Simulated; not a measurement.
Input file:

```yaml
crystal:
  lattice:
    - [4.61, 0.0, 0.0]
    - [0.0, 4.61, 0.0]
    - [0.0, 0.0, 4.61]
  atoms:
    - { symbol: Li, position: [0.25, 0.25, 0.25] }
    - { symbol: Li, position: [0.75, 0.75, 0.75] }
    - { symbol: O, position: [0.0, 0.0, 0.0] }
    - { symbol: Li, position: [0.75, 0.75, 0.25] }
    - { symbol: Li, position: [0.25, 0.25, 0.75] }
    - { symbol: O, position: [0.5, 0.5, 0.0] }
    - { symbol: Li, position: [0.75, 0.25, 0.75] }
    - { symbol: Li, position: [0.25, 0.75, 0.25] }
    - { symbol: O, position: [0.5, 0.0, 0.5] }
    - { symbol: Li, position: [0.25, 0.75, 0.75] }
    - { symbol: Li, position: [0.75, 0.25, 0.25] }
    - { symbol: O, position: [0.0, 0.5, 0.5] }
    - { symbol: C, position: [-0.12684173, 0.50434438, 0.01364061], spin: 1.0 }
magnetization:
  spin_polarized: true
basis:
  ecutwfc: 420.0
kpoints:
  mp_grid: { grid: [2, 2, 2] }
hamiltonian:
  xc: pbe
scf:
  occupations: { method: gaussian, width: 0.05 }
  lower_state_search: "off"
relax:
  f_tol: 0.03
  max_steps: 60
  adjacent_minimum: "off"
```

Command:

```bash
$ dft run input.yaml --threads 1 --pin off --max-ram 3072MiB --backend cpu --events-out ev --progress --plain --runs-dir out
```

Hardware: 1 thread of Arm Neoverse V1 (shared host).

**Question.** Roughly how long does this run take, and how much memory?

**Answer.** 31 s, with a peak of 0.37 GiB, for 9 ionic steps.
